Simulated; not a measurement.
**InCu2: guest atoms put in**

Aim: for InCu2, test it as a host for H.

Program: an electronic-structure code. Level of theory: DFT PBE, scalar-relativistic, plane waves, PAW. These are calculated values, not measurements.

6 further runs of the same task are left out: 1 that didn't finish, 5 set aside as unsound or not needed.

## (1) Starting point

The structure is hexagonal, space group P6_3/mmc (No. 194). Conventional cell: a = 4.469 Å, b = 4.469 Å, c = 5.383 Å, α = 90.00°, β = 90.00°, γ = 120.00°. In (site symmetry -6m2) is surrounded by 11 Cu at 2.58 to 2.91 Å. Cu (site symmetry -6m2) has 5 In at 2.58 to 2.69 Å and 6 Cu at 2.91 Å as nearest neighbours. Cu (site symmetry -3m) is surrounded by 8 Cu at 2.69 to 2.91 Å and 6 In at 2.91 Å.

As a file:

```
CELL_PARAMETERS angstrom
4.46867 0.00000 0.00000
-2.23434 3.86999 0.00000
0.00000 0.00000 5.38311
ATOMIC_POSITIONS crystal
In 0.33333 0.66667 0.75000
In 0.66667 0.33333 0.25000
Cu 0.33333 0.66667 0.25000
Cu 0.66667 0.33333 0.75000
Cu 0.00000 0.00000 0.00000
Cu 0.00000 0.00000 0.50000
```

This cell was relaxed beforehand with the same method: volume 15.52 Å³/atom, gap on the mesh none (metal).

Its energy, with the smearing taken to zero, is -37695.8752 eV for the 6-atom cell on a 12×12×6 mesh; differences below count from it.

## (2) Case: 6 H put on empty site 1 in one host cell


The cell holds 2 In, 4 Cu, 6 H: a = 4.469 Å, b = 4.469 Å, c = 5.383 Å, α = 90.00°, β = 90.00°, γ = 120.00°.

## (3) Quick check of gap, pressure and forces

input.yaml reads:

```yaml
crystal:
  lattice:
    - [4.4686749871, 0.0, 0.0]
    - [-2.2343374935, 3.8699860601, 0.0]
    - [0.0, 0.0, 5.3831128391]
  atoms:
    - { symbol: In, position: [0.3333333333, 0.6666666667, 0.75] }
    - { symbol: In, position: [0.6666666667, 0.3333333333, 0.25] }
    - { symbol: Cu, position: [0.3333333333, 0.6666666667, 0.25] }
    - { symbol: Cu, position: [0.6666666667, 0.3333333333, 0.75] }
    - { symbol: Cu, position: [0.0, 0.0, 0.0] }
    - { symbol: Cu, position: [0.0, 0.0, 0.5] }
    - { symbol: H, position: [0.0, 0.5, 0.0] }
    - { symbol: H, position: [0.5, 0.0, 0.5] }
    - { symbol: H, position: [0.5, 0.5, 0.0] }
    - { symbol: H, position: [0.0, 0.5, 0.5] }
    - { symbol: H, position: [0.5, 0.0, 0.0] }
    - { symbol: H, position: [0.5, 0.5, 0.5] }
basis:
  ecutwfc: 420
kpoints:
  mp_grid: { grid: [6, 6, 4] }
hamiltonian:
  xc: pbe
scf:
  occupations: { method: gaussian, width: 0.1 }
output:
  forces: true
  stress: true
  eigenvalues: true
```

Command:

```bash
dft run input.yaml --threads 2 --pin off --max-ram 5120MiB --backend cpu --events-out ev --progress --plain --runs-dir out
```

The program printed, shortened:

```text
[...]
SCF converged after 8 iterations
Free energy (F): -37779.969053 eV
[...]
E sigma→0 (E₀):  -37779.962014 eV
Entropy (-TS):   -0.014077 eV (-1.173 meV/atom)
Fermi energy:    16.781044 eV
[...]
--- Forces (eV/Å), atoms counted from 1 ---
  atom   1  In     0.00000000     0.00000000     0.00000000
  atom   2  In    -0.00000000    -0.00000000     0.00000000
  atom   3  Cu     0.00000000    -0.00000000     0.00000000
  atom   4  Cu    -0.00000000     0.00000000     0.00000000
  atom   5  Cu     0.00000000    -0.00000000     0.00000000
  atom   6  Cu    -0.00000000    -0.00000000     0.00000000
  atom   7  H      0.00000000     0.00000000     0.00000000
  atom   8  H      0.00000000     0.00000000     0.00000000
[...]
--- Stress (GPa, compression-positive) ---
       41.924216       0.000000       0.000000
        0.000000      41.924216       0.000000
        0.000000       0.000000      51.267978
  P = ⅓ Tr σ = 45.0388 GPa (450.388 kbar)
--- Band table (eV; the first three rows and the last of 21) ---
[...]
```

Wall time 15 s (2 threads of Intel Xeon at 2.50GHz (Skylake/Cascade Lake), shared host); peak memory 0.47 GiB.

The probe gives pressure 45.0 GPa, largest force 0.00 eV/Å, gap on this mesh none (metal). With stress or forces this large, a rough relaxation on a coarse mesh goes ahead of the careful one.

## (4) Coarse relaxation

Edit input.yaml of step 3 so:

```diff
@@ -30 +30,6 @@
   eigenvalues: true
+relax:
+  adjacent_minimum: "off"
+  f_tol: 0.0325
+  max_steps: 70
+  cell: { stress_tol: 0.24 }
```

Command:

```bash
dft run input.yaml --threads 2 --pin off --max-ram 5120MiB --backend cpu --events-out ev --progress --plain --runs-dir out
```

The program printed, shortened:

```text
Warning: RAYON_NUM_THREADS=2 ignored (pool sized by the plan → 2); use --threads N
[...]
Pseudopotentials: kind: paw
Pseudopotential: In, paw, valence charge 13, recommended cutoff 420 eV (normal), In.paw
Pseudopotential: Cu, paw, valence charge 19, recommended cutoff 420 eV (normal), Cu.paw
Pseudopotential: H, paw, valence charge 1, recommended cutoff 420 eV (normal), H.paw
Functional definition: PBE
[...]
Crystal: 12 atoms, lattice volume = 93.094 Å³
[...]
relax step  15: F+E_penalty+E_count = -37784.03559123 eV  Δ(F+E_penalty+E_count) = -5.473e-3 eV  max|allowed force component| = 6.361e-17 eV/Å  Δτ_max = 0.0000 Å  P = +0.028 GPa  Ω = 120.739 Å³  energy of the carried Pulay correction = +8.033e-4 eV  (8 SCF iters, accepted)
relax step  16: F+E_penalty+E_count = -37784.10891176 eV  Δ(F+E_penalty+E_count) = -7.332e-2 eV  max|allowed force component| = 5.937e-17 eV/Å  Δτ_max = 0.0000 Å  P = +1.023 GPa  Ω = 120.739 Å³  stress off target by 2.70e0 GPa  SCF on the basis re-selected at this cell (its energy is not [...]
```

## (5) The output, continued: 6 H put on empty site 1 of 1 host cells, relaxed

The log, continued:

```text
relax step  17: F+E_penalty+E_count = -37784.12417472 eV  Δ(F+E_penalty+E_count) = -1.526e-2 eV  max|allowed force component| = 5.358e-17 eV/Å  Δτ_max = 0.0000 Å  P = +0.412 GPa  Ω = 121.621 Å³  energy of the carried Pulay correction = -8.678e-4 eV  (6 SCF iters, dr2 threshold 1.20e-6 eV, accepted)
relax step  18: F+E_penalty+E_count = -37784.12886446 eV  Δ(F+E_penalty+E_count) = -4.690e-3 eV  max|allowed force component| = 8.327e-17 eV/Å  Δτ_max = 0.0000 Å  P = +0.040 GPa  Ω = 122.214 Å³  energy of the carried Pulay correction = -1.438e-3 eV  (6 SCF iters, dr2 threshold 1.20e-6 eV, accepted)
relax step  19: F+E_penalty+E_count = -37784.12875880 eV  Δ(F+E_penalty+E_count) = +1.057e-4 eV  max|allowed force component| = 5.551e-17 eV/Å  Δτ_max = 0.0000 Å  P = -0.011 GPa  Ω = 122.331 Å³  energy of the carried Pulay correction = -1.533e-3 eV  (6 SCF iters, dr2 threshold 1.56e-7 eV, rejected (line search))
relax step  20: F+E_penalty+E_count = -37784.12909575 eV  Δ(F+E_penalty+E_count) = -2.313e-4 eV  max|allowed force component| = 5.551e-17 eV/Å  Δτ_max = 0.0000 Å  P = -0.004 GPa  Ω = 122.299 Å³  energy of the carried Pulay correction = -1.513e-3 eV  (7 SCF iters, accepted)
Basis set: ecut = 420 eV, 2419 PW (Γ), exchange–correlation on 60×60×100 points (8 copies of the dense FFT grid, shifted against one another)
iter 1 solved again at ethr=2.87e-8 eV; its pass at ethr=3.10e-3 eV (dr2=3.10e-5 eV) is discarded
SCF iter   1: F=—  HF=-37784.129423 eV  |F-HF|=—  |Δ(HF+E_count)|=         —  Δρ=4.19e-4  dr2=5.06e-6  ethr=2.87e-8  ⟨swp⟩=3.1  Hψ=8390  notcnv=0
preconditioner: auto → Kerker (q_TF=auto, 2.672 Å⁻¹)  [metal: Δε(μ)=0.088 eV  Ē_g=10.725 eV  σ=0.100 eV  W_gap=0.44  n_scr=36 (ndim 8)  ℏωp=29.3 eV  f_vac=0.000  D(μ)=1.77/eV (n_scr^D=2)]
SCF iter   2: F=—  HF=-37784.130310 eV  |F-HF|=—  |Δ(HF+E_count)|=   8.87e-4  Δρ=2.13e-4  dr2=1.33e-6  ethr=4.69e-9  ⟨swp⟩=2.0  Hψ=1833  notcnv=0
SCF iter   3: F=—  HF=-37784.130588 eV  |F-HF|=—  |Δ(HF+E_count)|=   2.78e-4  Δρ=7.39e-6  dr2=2.20e-8  ethr=1.23e-9  ⟨swp⟩=2.0  Hψ=1972  notcnv=0
iter 4 did not close the SCF: its close was put off for the readings that it lacked (scf_convergence_deferred on its scf_iter line)
SCF iter   4: F=-37784.130588 eV  HF=-37784.130588 eV  |F-HF|=1.04e-9  |Δ(HF+E_count)|=   9.12e-8  Δρ=1.74e-6  dr2=1.89e-9  ethr=2.03e-11  ⟨swp⟩=2.0  Hψ=2448  notcnv=0
iter 5 did not close the SCF: its close was put off for the readings that it lacked (scf_convergence_deferred on its scf_iter line)
SCF iter   5: F=-37784.130588 eV  HF=-37784.130588 eV  |F-HF|=2.04e-10  |Δ(HF+E_count)|=  2.76e-10  Δρ=4.93e-7  dr2=1.60e-10  ethr=1.75e-12  ⟨swp⟩=2.2  Hψ=2108  notcnv=0
SCF iter   6: F=-37784.130588 eV  HF=-37784.130588 eV  |F-HF|=1.46e-11  |Δ(HF+E_count)|=  2.47e-10  Δρ=1.66e-7  dr2=3.53e-11  ethr=1.00e-12  ⟨swp⟩=2.1  Hψ=3658  notcnv=0
SCF 21 converged in 6 iterations: F = -37784.130588 eV  dr2 = 3.53e-11
relax step  21: F+E_penalty+E_count = -37784.13058819 eV  Δ(F+E_penalty+E_count) = -1.492e-3 eV  max|allowed force component| = 3.739e-17 eV/Å  Δτ_max = 0.0000 Å  P = -0.010 GPa  Ω = 122.299 Å³  stress off target by 1.71e-2 GPa  SCF on the basis re-selected at this cell (its energy is not comparable with the rows above)  (6 SCF iters)
basis re-selected at this cell: Δ(F+E_penalty+E_count) = -1.492e-3 eV, ΔP = -0.005 GPa vs the last step (what re-selecting the basis moved, of the pressure what is left beyond the Pulay correction that the steps carried, after the strain that the cell walked since its last selection, with what the two solves' SCF thresholds leave and, on support functions, any second-order correction that the steps lacked; it is no measure of the basis error at this ecutwfc). The dense FFT grid was sized anew with the basis: this SCF ran on 30×30×50 points, the steps before it on 30×30×48, so part of this shift can come from that change (see relax.cell in the input reference). This SCF's stress stands 1.71e-2 GPa from its target on what of the cell is left free (relax.cell.stress_tol is 2.40e-1 GPa) and its largest allowed force component is 3.74e-17 eV/Å (relax.f_tol is 3.25e-2 eV/Å): within both
SCF converged after 6 iterations
Free energy (F): -37784.130588 eV
Harris-Foulkes:  -37784.130588 eV  (|F-HF|=1.46e-11)
Internal energy: -37784.121760 eV  (E = F + TS)
E sigma→0 (E₀):  -37784.126174 eV
Entropy (-TS):   -0.008829 eV (-0.736 meV/atom)
Fermi energy:    11.551374 eV
--- Per-component energies (eV) ---
  E_band       = -1845.184402
  E_kinetic    = 1758.894609
  E_local      = -21957.880769  (includes V_loc(G=0)·N_el)
  E_nonlocal   = 2335.473366
  E_hartree    = 9605.055977
  E_xc         = -835.269115
  E_vxc        = -720.847354  (∫ρ·V_xc dr)
  E_paw        = -14992.844468  (= ΣΔE_a)
  E_vpaw       = -2470.932891  (= ΣTr[D̂ρ^β])
  E_aug_tail   = -0.004141  (compensation charges beyond the density's cutoff)
  E_ewald      = -13697.547220
  E_smearing   = -0.008829  (= −TS)
  E_closure    = -0.000000  (closes the sum)
  Σ components = -37784.130588   (vs F -37784.130588, Δ=0.00e0)
--- Forces (eV/Å), atoms counted from 1 ---
  atom   1  In     0.00000000    -0.00000000     0.00000000
  atom   2  In    -0.00000000     0.00000000     0.00000000
  atom   3  Cu    -0.00000000    -0.00000000     0.00000000
  atom   4  Cu     0.00000000     0.00000000     0.00000000
  atom   5  Cu    -0.00000000    -0.00000000     0.00000000
  atom   6  Cu    -0.00000000     0.00000000     0.00000000
  atom   7  H     -0.00000000     0.00000000    -0.00000000
  atom   8  H     -0.00000000     0.00000000     0.00000000
  atom   9  H     -0.00000000    -0.00000000     0.00000000
  atom  10  H      0.00000000    -0.00000000     0.00000000
  atom  11  H     -0.00000000    -0.00000000     0.00000000
  atom  12  H      0.00000000    -0.00000000     0.00000000
  max |Σ_I F_I| component: 4.63e-18 eV/Å
--- Stress (GPa, compression-positive) ---
       -0.017124       0.000000       0.000000
        0.000000      -0.017124       0.000000
        0.000000       0.000000       0.005268
  P = ⅓ Tr σ = -0.0097 GPa (-0.097 kbar)
--- Band table (eV; the first three rows and the last of 21) ---
  k-point 0: bands = ["-101.5212", "-101.5211", "-101.0848", "-101.0847", "-58.9630", "-58.9630", "-58.9630", "-58.9630", "-58.8002", "-58.8002", "-58.5103", "-58.5099", "-58.4710", "-58.4710", "-58.4710", "-58.4710", "-3.3217", "-3.2852", "-3.2851", "-3.2851", "-3.2824", "-3.2824", "-3.2766", "-3.2766", "-3.2114", "-3.2114", "0.4167", "2.5369", "4.2020", "6.7848", "6.7848", "7.1371", "7.1371", "7.5301", "7.7573", "7.7573", "8.0050", "8.0050", "8.3059", "8.3059", "8.4864", "8.6654", "8.6654", "8.7415", "8.8514", "8.8514", "9.0222", "9.0222", "9.0266", "10.7088", "10.7088", "12.0070", "12.0070", "12.7744", "13.5438", "13.6932", "13.7705", "13.7705", "14.2647", "14.4771", "14.4771", "15.1653", "15.9291", "15.9291", "16.2200", "17.1474"]
  k-point 1: bands = ["-101.5212", "-101.5211", "-101.0847", "-101.0847", "-58.9630", "-58.9630", "-58.9630", "-58.9630", "-58.8002", "-58.8002", "-58.5103", "-58.5099", "-58.4710", "-58.4710", "-58.4710", "-58.4710", "-3.3151", "-3.2893", "-3.2889", "-3.2889", "-3.2842", "-3.2842", "-3.2630", "-3.2630", "-3.2195", "-3.2195", "0.5870", "1.8936", "5.1054", "6.8308", "6.8308", "7.0781", "7.0781", "7.3254", "7.7764", "7.7764", "7.9254", "7.9254", "8.4430", "8.4430", "8.5803", "8.6727", "8.6727", "8.7454", "8.8488", "8.8488", "8.9713", "8.9713", "9.0345", "10.7978", "10.8028", "10.8028", "11.6346", "11.6346", "13.7855", "13.9834", "13.9834", "14.2813", "14.7802", "15.1408", "15.1408", "15.3573", "15.3573", "15.5204", "16.0560", "17.9690"]
  k-point 2: bands = ["-101.5211", "-101.5211", "-101.0847", "-101.0847", "-58.9630", "-58.9630", "-58.9630", "-58.9630", "-58.8002", "-58.8002", "-58.5101", "-58.5101", "-58.4710", "-58.4710", "-58.4710", "-58.4710", "-3.3010", "-3.3010", "-3.2879", "-3.2879", "-3.2879", "-3.2879", "-3.2400", "-3.2400", "-3.2400", "-3.2400", "1.0943", "1.0943", "6.4880", "6.4880", "6.9482", "6.9482", "6.9482", "6.9482", "7.8318", "7.8318", "7.8318", "7.8318", "8.6300", "8.6300", "8.6300", "8.6300", "8.7378", "8.7378", "8.8722", "8.8722", "8.8722", "8.8722", "9.3744", "9.3744", "11.1116", "11.1116", "11.1116", "11.1116", "14.0586", "14.0586", "14.5459", "14.5459", "14.5459", "14.5459", "14.8827", "14.8827", "16.5312", "16.5312", "16.5312", "16.5312"]
  k-point 20: bands = ["-101.5211", "-101.5211", "-101.0847", "-101.0847", "-58.9631", "-58.9631", "-58.9630", "-58.9630", "-58.8002", "-58.8002", "-58.5101", "-58.5101", "-58.4710", "-58.4710", "-58.4710", "-58.4710", "-3.3161", "-3.3161", "-3.2817", "-3.2817", "-3.2785", "-3.2785", "-3.2673", "-3.2673", "-3.2239", "-3.2239", "3.5402", "3.5402", "4.1226", "4.1226", "6.0735", "6.0735", "7.6865", "7.6865", "8.0408", "8.0408", "8.1646", "8.1646", "8.2390", "8.2390", "8.3616", "8.3616", "8.4430", "8.4430", "8.7209", "8.7209", "8.7302", "8.7302", "8.8699", "8.8699", "9.1648", "9.1648", "11.1339", "11.1339", "11.7982", "11.7982", "12.6957", "12.6957", "14.2734", "14.2734", "18.0029", "18.0029", "18.1021", "18.1021", "20.4652", "20.4652"]
--- Relaxed structure (18 steps of the walk, 16 accepted, 3 SCFs on fresh bases) ---
  F+E_penalty+E_count = -37784.13058819 eV   max|allowed force component| = 3.739e-17 eV/Å   (the final SCF, on the basis selected at the relaxed cell)
  cell:  # Å, volume = 122.2986 Å³
    - [4.401845825486063, -2.8435804453660566e-11, 0.0]
    - [-2.2009229127184056, 3.812110308427631, 0.0]
    - [0.0, 0.0, 7.288217389821036]
  atoms:
    - { symbol: In, position: [0.33333333333333337, 0.6666666666666669, 0.7499999999999999] }
    - { symbol: In, position: [0.666666666666667, 0.3333333333333333, 0.25] }
    - { symbol: Cu, position: [0.33333333333333337, 0.6666666666666669, 0.25] }
    - { symbol: Cu, position: [0.666666666666667, 0.3333333333333333, 0.7499999999999999] }
    - { symbol: Cu, position: [2.859343290441502e-34, -1.2488972161358076e-34, -5.34057813515642e-35] }
    - { symbol: Cu, position: [2.405469996956384e-34, 1.2912327150278644e-34, 0.5] }
    - { symbol: H, position: [0.0, 0.5, -1.3529050520476936e-35] }
    - { symbol: H, position: [0.5, 0.0, 0.5] }
    - { symbol: H, position: [0.5, 0.5, -4.025717471946793e-36] }
    - { symbol: H, position: [0.0, 0.5, 0.5] }
    - { symbol: H, position: [0.5, 0.0, 3.2822990574069585e-35] }
    - { symbol: H, position: [0.5, 0.5, 0.5] }
```

It took 4.6 min on 2 threads of Intel Xeon at 2.50GHz (Skylake/Cascade Lake), shared host; peak memory 0.56 GiB.

Relaxation path:

| step | energy from step 1 (eV/cell) | largest force component (eV/Å) | pressure (GPa) | volume (Å³) |
| --- | --- | --- | --- | --- |
| 1 | 0.0000 | 0.0000 | 45.04 | 93.09 |
| 2 | -2.5183 | 0.0000 | 18.22 | 106.50 |
| 3 | -3.3047 | 0.0000 | 4.88 | 117.96 |
| 4 | -3.3785 | 0.0000 | -0.87 | 124.67 |
| 5 | -3.3829 | 0.0000 | -0.04 | 123.60 |
| 6 | -3.4880 | 0.0000 | 1.27 | 123.60 |
| 7 | -3.4960 | 0.0000 | 0.28 | 125.05 |
| 8 | -3.4990 | 0.0000 | -0.30 | 125.84 |
| 9 | -3.5462 | 0.0000 | -1.98 | 127.82 |
| 10 | -3.7219 | 0.0000 | -2.40 | 127.52 |
| 11 | -3.9576 | 0.0000 | -2.19 | 125.56 |
| 12 | -3.9798 | 0.0000 | 5.24 | 115.02 |
| 13 | -4.0611 | 0.0000 | -0.07 | 121.16 |
| 14x | -4.0475 | 0.0000 | -0.49 | 120.95 |
| 15 | -4.0665 | 0.0000 | 0.03 | 120.74 |
| 16 | -4.1399 | 0.0000 | 1.02 | 120.74 |
| 17 | -4.1551 | 0.0000 | 0.41 | 121.62 |
| 18 | -4.1598 | 0.0000 | 0.04 | 122.21 |
| 19x | -4.1597 | 0.0000 | -0.01 | 122.33 |
| 20 | -4.1600 | 0.0000 | 0.00 | 122.30 |
| 21 | -4.1615 | 0.0000 | -0.01 | 122.30 |

Step 1 is the start. Steps 6, 16, 21 repeat the geometry before on a plane-wave basis chosen anew for that cell, so the energy can jump there without any move; the table keeps such jumps. 2 steps were tried and not accepted (marked x).

| input's cell | before | after | change |
| --- | --- | --- | --- |
| a (Å) | 4.469 | 4.402 | -1.5 % |
| b (Å) | 4.469 | 4.402 | -1.5 % |
| c (Å) | 5.383 | 7.288 | +35.4 % |
| volume (Å³/atom) | 7.76 | 10.19 | +31.4 % |

## (6) Relaxing cell and atoms

Edit input.yaml of step 4 so:

```diff
@@ -2,5 +2,5 @@
   lattice:
-    - [4.4686749871, 0.0, 0.0]
-    - [-2.2343374935, 3.8699860601, 0.0]
-    - [0.0, 0.0, 5.3831128391]
+    - [4.4018458255, 0.0, 0.0]
+    - [-2.2009229127, 3.8121103084, 0.0]
+    - [0.0, 0.0, 7.2882173898]
   atoms:
@@ -21,3 +21,3 @@
 kpoints:
-  mp_grid: { grid: [6, 6, 4] }
+  mp_grid: { grid: [12, 12, 4] }
 hamiltonian:
@@ -32,4 +32,4 @@
   adjacent_minimum: "off"
-  f_tol: 0.0325
+  f_tol: 0.025
   max_steps: 70
-  cell: { stress_tol: 0.24 }
+  cell: { stress_tol: 0.12 }
```

Command:

```bash
dft run input.yaml --threads 2 --pin off --max-ram 5120MiB --backend cpu --events-out ev --progress --plain --runs-dir out
```

The program printed, shortened:

```text
Warning: RAYON_NUM_THREADS=2 ignored (pool sized by the plan → 2); use --threads N
[...]
[... 5 set-up lines as earlier in the session ...]
[...]
Crystal: 12 atoms, lattice volume = 122.299 Å³
[...]
relax step   3: F+E_penalty+E_count = -37784.12786313 eV  Δ(F+E_penalty+E_count) = -2.928e-4 eV  max|allowed force component| = 1.203e-16 eV/Å  Δτ_max = 0.0000 Å  P = -0.008 GPa  Ω = 122.419 Å³  energy of the carried Pulay correction = -1.051e-4 eV  (6 SCF iters, dr2 threshold 1.14e-7 eV, accepted)
[...]
SCF iter   6: F=-37784.127957 eV  HF=-37784.127957 eV  |F-HF|=7.28e-12  |Δ(HF+E_count)|=  7.28e-12  Δρ=3.77e-8  dr2=1.59e-12  ethr=1.00e-12  ⟨swp⟩=1.0  Hψ=3762  notcnv=0
```

[end of part 1 of 3]
